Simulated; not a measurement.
# C₃H₅Br: single points with varied inputs

Aim: run C₃H₅Br under a spread of inputs, and see what each costs and gives.

Computed with an electronic-structure code, Gaussian basis. Level: the settings change from run to run.

### 1 The molecule

The structure was relaxed beforehand with PBE0-D4 in a triple-zeta def2 set.

SMILES `C/C=C/Br`, 9 atoms, charge 0, spin multiplicity 1.

Atoms are counted from 1 here; the program's logs count them from 0.

Bond lengths: C1–C2 1.490 Å, C1–H5 1.094 Å, C1–H6 1.091 Å, C1–H7 1.094 Å, C2–C3 1.322 Å, C2–H8 1.086 Å, C3–Br4 1.882 Å, C3–H9 1.083 Å. Angles: C2–C1–H5 110.7°, C2–C1–H6 111.7°, C2–C1–H7 110.7°, H5–C1–H6 108.3°, H5–C1–H7 106.9°, H6–C1–H7 108.3°, C1–C2–C3 123.3°, C1–C2–H8 117.5°, C3–C2–H8 119.2°, C2–C3–Br4 123.3°, C2–C3–H9 123.9°, Br4–C3–H9 112.8°.

### 2 revPBE0/def2-TZVPP

Set apart from the defaults: finite nuclei.

Input file in.yaml:

```yaml
crystal:
  periodic: [false, false, false]
  atoms:
    - {symbol: C, position_ang: [-0.113032, 0.867249, -0.842201]}
    - {symbol: C, position_ang: [0.140527, -0.442014, -0.177280]}
    - {symbol: C, position_ang: [0.013180, -0.631516, 1.124662]}
    - {symbol: Br, position_ang: [0.332888, -2.285663, 1.964291]}
    - {symbol: H, position_ang: [0.780971, 1.213956, -1.369146]}
    - {symbol: H, position_ang: [-0.406733, 1.634832, -0.124436]}
    - {symbol: H, position_ang: [-0.906515, 0.774891, -1.589921]}
    - {symbol: H, position_ang: [0.444394, -1.273926, -0.806384]}
    - {symbol: H, position_ang: [-0.285669, 0.142180, 1.820424]}
basis:
  gaussian: {orbitals: def2-TZVPP, nuclear_model: gaussian}
hamiltonian: {xc: {name: revPBE0}}
```

Launch:

```console
$ dft run in.yaml --threads 4 --pin off --events-out ev --progress --plain --max-ram 10444MiB
```

The program printed:

```text
Functional definition: revPBE0
  name "revPBE0"
  cite "Zhang & Yang, Phys. Rev. Lett. 80, 890 (1998) doi:10.1103/PhysRevLett.80.890"
  cite "Adamo & Barone, J. Chem. Phys. 110, 6158 (1999) doi:10.1063/1.478522"
  cite "Perdew, Burke & Ernzerhof, Phys. Rev. Lett. 77, 3865 (1996) doi:10.1103/PhysRevLett.77.3865"
  parameter a = 0.25
  parameter kappa = 1.245
  parameter beta = 0.06672455060314922
  exchange = (1 - a)*pbe_x(kappa = kappa, mu = beta*pi^2/3) + a*exact_x
  correlation = pbe_c(beta = beta)
1248 factors; their error is unknown
mean field evaluation 1: about -73224.1629 eV, gradient 6.0e1 eV
mean field evaluation 2: about -73216.2559 eV, gradient 7.9e1 eV
mean field evaluation 4: about -73232.6893 eV, gradient 6.1e0 eV
mean field evaluation 8: about -73233.2027 eV, gradient 6.1e-1 eV
mean field evaluation 16: about -73233.2031 eV, gradient 5.3e-5 eV
mean field -73233.20311767 eV, -2691.2705753265 hartree, gradient 5.3e-5 eV, S^2 0.000000; 0 other end points of the search recorded, 0 dependent functions left out
reference -73233.20315421 eV, -2691.2705766694 hartree; 29, 29 occupied and 182, 182 virtual orbitals, 1248 factors
Total energy: -73233.20315421 eV, -2691.2705766694 hartree
```

It took 1.8 s on 4 threads of Arm Neoverse V1, shared host.

### 3 BLYP/aug-pcseg-2

This run has D3(BJ) dispersion.

Edit in.yaml of step 2 so:

```diff
@@ -13,3 +13,3 @@
 basis:
-  gaussian: {orbitals: def2-TZVPP, nuclear_model: gaussian}
-hamiltonian: {xc: {name: revPBE0}}
+  gaussian: {orbitals: aug-pcseg-2}
+hamiltonian: {xc: {name: BLYP}, dispersion: d3bj}
```

The command is unchanged.

The program printed:

```text
Functional definition: BLYP
  name "BLYP"
  cite "Becke, Phys. Rev. A 38, 3098 (1988) doi:10.1103/PhysRevA.38.3098"
  cite "Lee, Yang & Parr, Phys. Rev. B 37, 785 (1988) doi:10.1103/PhysRevB.37.785"
  parameter beta = 0.0042
  parameter a = 0.04918
  parameter b = 0.132
  parameter c = 0.2533
  parameter d = 0.349
  exchange = b88_x(beta = beta)
  correlation = lyp_c(a = a, b = b, c = c, d = d)
1341 factors; their error is unknown
mean field evaluation 1: about -73211.9101 eV, gradient 1.1e2 eV
mean field evaluation 2: about -72912.5334 eV, gradient 2.6e2 eV
mean field evaluation 4: about -73238.7870 eV, gradient 2.5e1 eV
mean field evaluation 8: about -73240.2810 eV, gradient 2.0e-1 eV
mean field evaluation 16: about -73240.2121 eV, gradient 4.3e-4 eV
mean field -73240.21213284 eV, -2691.5281518830 hartree, gradient 7.0e-5 eV, S^2 0.000000; 0 other end points of the search recorded, 0 dependent functions left out
reference -73240.21253017 eV, -2691.5281664846 hartree; 29, 29 occupied and 283, 283 virtual orbitals, 1341 factors
Total energy: -73240.59437848 eV, -2691.5421991513 hartree
```

It took 3.5 s on 4 threads of Arm Neoverse V1, shared host.

### 4 wPBEh/def2-SVP

Edit in.yaml of step 3 so:

```diff
@@ -13,3 +13,3 @@
 basis:
-  gaussian: {orbitals: aug-pcseg-2}
-hamiltonian: {xc: {name: BLYP}, dispersion: d3bj}
+  gaussian: {orbitals: def2-SVP}
+hamiltonian: {xc: {name: wPBEh}}
```

Same command.

The program printed, cut to the lines that bear on the results:

```text
Functional definition: wPBEh
  name "wPBEh"
  cite "Heyd, Scuseria & Ernzerhof, J. Chem. Phys. 118, 8207 (2003) doi:10.1063/1.1564060"
  cite "Krukau, Vydrov, Izmaylov & Scuseria, J. Chem. Phys. 125, 224106 (2006) doi:10.1063/1.2404663"
  cite "Heyd & Scuseria, J. Chem. Phys. 120, 7274 (2004) doi:10.1063/1.1668634"
  cite "Ernzerhof & Perdew, J. Chem. Phys. 109, 3313 (1998) doi:10.1063/1.476928"
  cite "Perdew, Burke & Ernzerhof, Phys. Rev. Lett. 77, 3865 (1996) doi:10.1103/PhysRevLett.77.3865"
  parent pbe
[...]
1000 factors; integrals over basis functions are off by at most 1.3e-3 eV
79 factors; integrals over basis functions are off by at most 4.8e-7 eV
[...]
mean field -73215.26871325 eV, -2690.6114981205 hartree, gradient 6.7e-5 eV, S^2 0.000000; 0 other end points of the search recorded, 0 dependent functions left out
reference -73215.26874625 eV, -2690.6114993330 hartree; 29, 29 occupied and 70, 70 virtual orbitals, 1000 factors
Total energy: -73215.26874625 eV, -2690.6114993330 hartree
```

It took 1.1 s on 4 threads of Arm Neoverse V1, shared host.

### 5 r2SCANh/STO-3G

Options: a point charge of 2.00 e beside it, D3(BJ) with three-body dispersion.

Edit in.yaml of step 4 so:

```diff
@@ -13,3 +13,4 @@
 basis:
-  gaussian: {orbitals: def2-SVP}
-hamiltonian: {xc: {name: wPBEh}}
+  gaussian: {orbitals: STO-3G, point_charges: [{charge: 2.00, position_ang: [5.638, 0.504, 0.939]}]}
+hamiltonian: {xc: {name: r2SCANh}, dispersion: d3bjatm}
+output: {forces: true}
```

Launched as before.

The program printed, cut to the lines that bear on the results:

```text
Functional definition: r2SCANh
  name "r2SCANh"
  cite "Bursch, Neugebauer, Ehlert & Grimme, J. Chem. Phys. 156, 134105 (2022) doi:10.1063/5.0086040"
  cite "Furness, Kaplan, Ning, Perdew & Sun, J. Phys. Chem. Lett. 11, 8208 (2020) doi:10.1021/acs.jpclett.0c02405"
  cite "Furness, Kaplan, Ning, Perdew & Sun, J. Phys. Chem. Lett. 11, 9248 (2020) doi:10.1021/acs.jpclett.0c03077"
  parent r2scan
[...]
457 factors; integrals over basis functions are off by at most 3.9e-5 eV
[...]
mean field -72435.22702579 eV, -2661.9454948376 hartree, gradient 4.8e-5 eV, S^2 0.000000; 0 other end points of the search recorded, 0 dependent functions left out
[...]
reference -72435.22703060 eV, -2661.9454950144 hartree; 29, 29 occupied and 9, 9 virtual orbitals, 457 factors
Total energy: -72435.27833095 eV, -2661.9473802673 hartree
Atom 0 at    -0.113032     0.867249    -0.842201 Å, force    -0.068332     0.760583    -0.434388 eV/Å
Atom 1 at     0.140527    -0.442014    -0.177280 Å, force     0.208437    -0.311613    -0.188532 eV/Å
Atom 2 at     0.013180    -0.631516     1.124662 Å, force     0.161178    -0.865143     0.963163 eV/Å
Atom 3 at     0.332888    -2.285663     1.964291 Å, force     0.058292    -0.032812     0.013326 eV/Å
Atom 4 at     0.780971     1.213956    -1.369146 Å, force     0.185097     0.119502    -0.200629 eV/Å
Atom 5 at    -0.406733     1.634832    -0.124436 Å, force    -0.103186     0.116655     0.168599 eV/Å
Atom 6 at    -0.906515     0.774891    -1.589921 Å, force    -0.188730    -0.019277    -0.165802 eV/Å
Atom 7 at     0.444394    -1.273926    -0.806384 Å, force     0.039576    -0.302302    -0.368158 eV/Å
Atom 8 at    -0.285669     0.142180     1.820424 Å, force    -0.264086     0.568696     0.196184 eV/Å
Dipole moment:    -0.107366     0.229065    -0.158204 e Å
```

Run time: 1 s. Hardware: 4 threads of Arm Neoverse V1, shared host.

Largest force 1.305 eV/Å, dipole 1.43 D.

### 6 revPBE/def2-mTZVPP

Set apart from the defaults: charge +1, multiplicity 2, D4 dispersion, high accuracy.

Edit in.yaml of step 5 so:

```diff
@@ -13,4 +13,6 @@
 basis:
-  gaussian: {orbitals: STO-3G, point_charges: [{charge: 2.00, position_ang: [5.638, 0.504, 0.939]}]}
-hamiltonian: {xc: {name: r2SCANh}, dispersion: d3bjatm}
-output: {forces: true}
+  gaussian: {orbitals: def2-mTZVPP}
+total_charge: 1
+magnetization: {spin_polarized: true, initial_magnetization: 1}
+hamiltonian: {xc: {name: revPBE}, dispersion: d4}
+accuracy: high
```

Same command.

The program printed:

```text
Functional definition: revPBE
  name "revPBE"
  cite "Zhang & Yang, Phys. Rev. Lett. 80, 890 (1998) doi:10.1103/PhysRevLett.80.890"
  cite "Perdew, Burke & Ernzerhof, Phys. Rev. Lett. 77, 3865 (1996) doi:10.1103/PhysRevLett.77.3865"
  parameter kappa = 1.245
  parameter beta = 0.06672455060314922
  exchange = pbe_x(kappa = kappa, mu = beta*pi^2/3)
  correlation = pbe_c(beta = beta)
2485 factors; integrals over basis functions are off by at most 2.0e-8 eV
mean field evaluation 1: about -73181.6681 eV, gradient 9.0e1 eV
mean field evaluation 2: about -72794.7057 eV, gradient 2.5e2 eV
mean field evaluation 4: about -73215.8133 eV, gradient 3.5e1 eV
mean field evaluation 8: about -73223.4816 eV, gradient 5.0e-1 eV
mean field evaluation 16: about -73223.4860 eV, gradient 4.3e-4 eV
mean field evaluation 32: about -73223.3723 eV, gradient 3.6e0 eV
mean field -73223.48601887 eV, -2690.9134785320 hartree, gradient 5.9e-8 eV, S^2 0.751556; 1 other end points of the search recorded, 0 dependent functions left out
reference -73223.48602284 eV, -2690.9134786781 hartree; 29, 28 occupied and 89, 90 virtual orbitals, 2485 factors
Total energy: -73223.95989161 eV, -2690.9308930341 hartree
```

It took 4.3 s on 4 threads of Arm Neoverse V1, shared host.

⟨S²⟩ 0.752.

### 7 wPBEh/def2-SVPD

This run has unrestricted orbitals, coordinates scaled by 1.05.

Input file in.yaml:

```yaml
crystal:
  periodic: [false, false, false]
  atoms:
    - {symbol: C, position_ang: [-0.118684, 0.910611, -0.884311]}
    - {symbol: C, position_ang: [0.147553, -0.464115, -0.186144]}
    - {symbol: C, position_ang: [0.013839, -0.663091, 1.180895]}
    - {symbol: Br, position_ang: [0.349532, -2.399947, 2.062505]}
    - {symbol: H, position_ang: [0.820020, 1.274654, -1.437603]}
    - {symbol: H, position_ang: [-0.427070, 1.716574, -0.130658]}
    - {symbol: H, position_ang: [-0.951841, 0.813636, -1.669417]}
    - {symbol: H, position_ang: [0.466613, -1.337622, -0.846703]}
    - {symbol: H, position_ang: [-0.299952, 0.149289, 1.911445]}
basis:
  gaussian: {orbitals: def2-SVPD}
magnetization: {spin_polarized: true, initial_magnetization: 0}
hamiltonian: {xc: {name: wPBEh}}
```

Launched as before.

The program printed, cut to the lines that bear on the results:

```text
Functional definition: wPBEh
  name "wPBEh"
  cite "Heyd, Scuseria & Ernzerhof, J. Chem. Phys. 118, 8207 (2003) doi:10.1063/1.1564060"
  cite "Krukau, Vydrov, Izmaylov & Scuseria, J. Chem. Phys. 125, 224106 (2006) doi:10.1063/1.2404663"
  cite "Heyd & Scuseria, J. Chem. Phys. 120, 7274 (2004) doi:10.1063/1.1668634"
  cite "Ernzerhof & Perdew, J. Chem. Phys. 109, 3313 (1998) doi:10.1063/1.476928"
  cite "Perdew, Burke & Ernzerhof, Phys. Rev. Lett. 77, 3865 (1996) doi:10.1103/PhysRevLett.77.3865"
  parent pbe
[...]
1304 factors; their error is unknown
147 factors; integrals over basis functions are off by at most 2.7e-6 eV
[...]
mean field -73215.09748704 eV, -2690.6052056732 hartree, gradient 1.3e-5 eV, S^2 0.000000; 0 other end points of the search recorded, 0 dependent functions left out
reference -73215.09754089 eV, -2690.6052076521 hartree; 29, 29 occupied and 112, 112 virtual orbitals, 1304 factors
Total energy: -73215.09754089 eV, -2690.6052076521 hartree
```

Run time: 3.1 s. Hardware: 4 threads of Arm Neoverse V1, shared host; peak memory 0.51 GiB.

⟨S²⟩ 0.000.

### 8 SPW92/def2-TZVP

Options: atoms shaken by 0.03 Å, a point charge of 2.00 e beside it, the search for lower states set to off.

Input file in.yaml:

```yaml
crystal:
  periodic: [false, false, false]
  atoms:
    - {symbol: C, position_ang: [-0.044904, 0.840492, -0.860664]}
    - {symbol: C, position_ang: [0.142943, -0.447877, -0.165877]}
    - {symbol: C, position_ang: [0.018366, -0.671935, 1.088919]}
    - {symbol: Br, position_ang: [0.353546, -2.311703, 1.983011]}
    - {symbol: H, position_ang: [0.802088, 1.306799, -1.354864]}
    - {symbol: H, position_ang: [-0.446093, 1.620947, -0.129862]}
    - {symbol: H, position_ang: [-0.957922, 0.825701, -1.597772]}
    - {symbol: H, position_ang: [0.478835, -1.294180, -0.835635]}
    - {symbol: H, position_ang: [-0.244088, 0.096511, 1.810316]}
basis:
  gaussian: {orbitals: def2-TZVP, point_charges: [{charge: 2.00, position_ang: [4.473, 0.886, -0.455]}]}
hamiltonian: {xc: {name: SPW92}}
scf: {lower_state_search: off}
```

Same command.

The program printed, cut to the lines that bear on the results:

```text
Functional definition: SPW92
  name "SPW92"
  cite "Dirac, Proc. Camb. Phil. Soc. 26, 376 (1930) doi:10.1017/S0305004100016108"
  cite "Slater, Phys. Rev. 81, 385 (1951) doi:10.1103/PhysRev.81.385"
  cite "Perdew & Wang, Phys. Rev. B 45, 13244 (1992) doi:10.1103/PhysRevB.45.13244"
[...]
1136 factors; their error is unknown
[...]
mean field -73112.51008329 eV, -2686.8351881218 hartree, gradient 1.7e-6 eV, S^2 0.000000; 0 other end points of the search recorded, 0 dependent functions left out
reference -73112.51011843 eV, -2686.8351894131 hartree; 29, 29 occupied and 142, 142 virtual orbitals, 1136 factors
Total energy: -73112.51011843 eV, -2686.8351894131 hartree
Checks for a lower state left out: stability, starts, cluster_reference, orbital_swaps, neighbouring_geometries, increment
```

Run time: 0.55 s. Hardware: 4 threads of Arm Neoverse V1, shared host.

### 9 CAM-B3LYP/cc-pVTZ

This run has atoms shaken by 0.15 Å, a point charge of 2.00 e beside it, D4 dispersion.

Input file in.yaml:

```yaml
crystal:
  periodic: [false, false, false]
  atoms:
    - {symbol: C, position_ang: [0.331088, 1.020843, -0.770714]}
    - {symbol: C, position_ang: [0.197631, -0.216247, -0.335598]}
    - {symbol: C, position_ang: [0.042513, -0.647880, 1.178958]}
    - {symbol: Br, position_ang: [0.279952, -1.827698, 1.916716]}
    - {symbol: H, position_ang: [0.955356, 1.267996, -1.320958]}
    - {symbol: H, position_ang: [-0.374896, 1.643779, 0.181741]}
    - {symbol: H, position_ang: [-1.044818, 1.043865, -1.499651]}
    - {symbol: H, position_ang: [0.622471, -1.370300, -1.216043]}
    - {symbol: H, position_ang: [-0.470312, 0.359684, 1.800296]}
basis:
  gaussian: {orbitals: cc-pVTZ, point_charges: [{charge: 2.00, position_ang: [4.145, 0.549, 0.703]}]}
hamiltonian: {xc: {name: CAM-B3LYP}, dispersion: d4}
output: {forces: true}
```

Launched as before.

The program printed, cut to the lines that bear on the results:

```text
Functional definition: CAM-B3LYP
  name "CAM-B3LYP"
  cite "Yanai, Tew & Handy, Chem. Phys. Lett. 393, 51 (2004) doi:10.1016/j.cplett.2004.06.011"
  cite "Iikura, Tsuneda, Yanai & Hirao, J. Chem. Phys. 115, 3540 (2001) doi:10.1063/1.1383587"
  cite "Becke, Phys. Rev. A 38, 3098 (1988) doi:10.1103/PhysRevA.38.3098"
  cite "Lee, Yang & Parr, Phys. Rev. B 37, 785 (1988) doi:10.1103/PhysRevB.37.785"
  cite "Vosko, Wilk & Nusair, Can. J. Phys. 58, 1200 (1980) doi:10.1139/p80-159"
[...]
  # Exact exchange under (alpha + beta erf(omega r))/r, Becke's under what is left of 1/r.
[...]
1196 factors; their error is unknown
274 factors; integrals over basis functions are off by at most 4.0e-5 eV
[...]
mean field -73229.92251556 eV, -2691.1500154225 hartree, gradient 1.3e-5 eV, S^2 0.000000; 0 other end points of the search recorded, 0 dependent functions left out
[...]
Total energy: -73230.08941768 eV, -2691.1561489623 hartree
Atom 0 at     0.331088     1.020843    -0.770714 Å, force   -18.003461     1.354901     8.608836 eV/Å
Atom 1 at     0.197631    -0.216247    -0.335598 Å, force     2.421994   -11.366510     5.796865 eV/Å
Atom 2 at     0.042513    -0.647880     1.178958 Å, force    -5.650659    30.586919   -19.634264 eV/Å
Atom 3 at     0.279952    -1.827698     1.916716 Å, force     4.837750   -26.460568    15.652551 eV/Å
Atom 4 at     0.955356     1.267996    -1.320958 Å, force     9.940286     5.046625    -9.018841 eV/Å
Atom 5 at    -0.374896     1.643779     0.181741 Å, force     3.163542    -0.645350    -2.900989 eV/Å
Atom 6 at    -1.044818     1.043865    -1.499651 Å, force     3.570087     0.557584     0.792480 eV/Å
Atom 7 at     0.622471    -1.370300    -1.216043 Å, force    -1.246473     3.486241     2.738237 eV/Å
Atom 8 at    -0.470312     0.359684     1.800296 Å, force     1.469652    -2.442565    -1.975050 eV/Å
Dipole moment:    -0.508906    -0.070070     0.104952 e Å
```

Run time: 3.5 s. Hardware: 4 threads of Arm Neoverse V1, shared host; peak memory 0.59 GiB.

Largest force 36.783 eV/Å, dipole 2.52 D.

### 10 The runs in one table

| level | charge | multiplicity | geometry | functions | energy (eV) | time |
| --- | --- | --- | --- | --- | --- | --- |
| revPBE0/def2-TZVPP | 0 | 1 | relaxed | 211 | -73233.203 | 1.8 s |
| BLYP/aug-pcseg-2 | 0 | 1 | relaxed | 312 | -73240.594 | 3.5 s |
| wPBEh/def2-SVP | 0 | 1 | relaxed | 99 | -73215.269 | 1.1 s |
| r2SCANh/STO-3G | 0 | 1 | relaxed, point charge | 38 | -72435.278 | 1 s |
| revPBE/def2-mTZVPP | 1 | 2 | relaxed | 118 | -73223.960 | 4.3 s |
| wPBEh/def2-SVPD | 0 | 1 | scaled | 141 | -73215.098 | 3.1 s |
| SPW92/def2-TZVP | 0 | 1 | shaken, point charge | 171 | -73112.510 | 0.55 s |
| CAM-B3LYP/cc-pVTZ | 0 | 1 | shaken, point charge | 203 | -73230.089 | 3.5 s |

### 11 Outcome

| quantity | value |
| --- | --- |
| runs | 8 |
| quickest | SPW92/def2-TZVP, 0.55 s |
| slowest | revPBE/def2-mTZVPP, 4.3 s |
| spread of total energies, same state and geometry | 25.3 eV |

What this shows: revPBE/def2-mTZVPP took 8 times as long as SPW92/def2-TZVP. The jobs differ in tasks and options as well as level. 
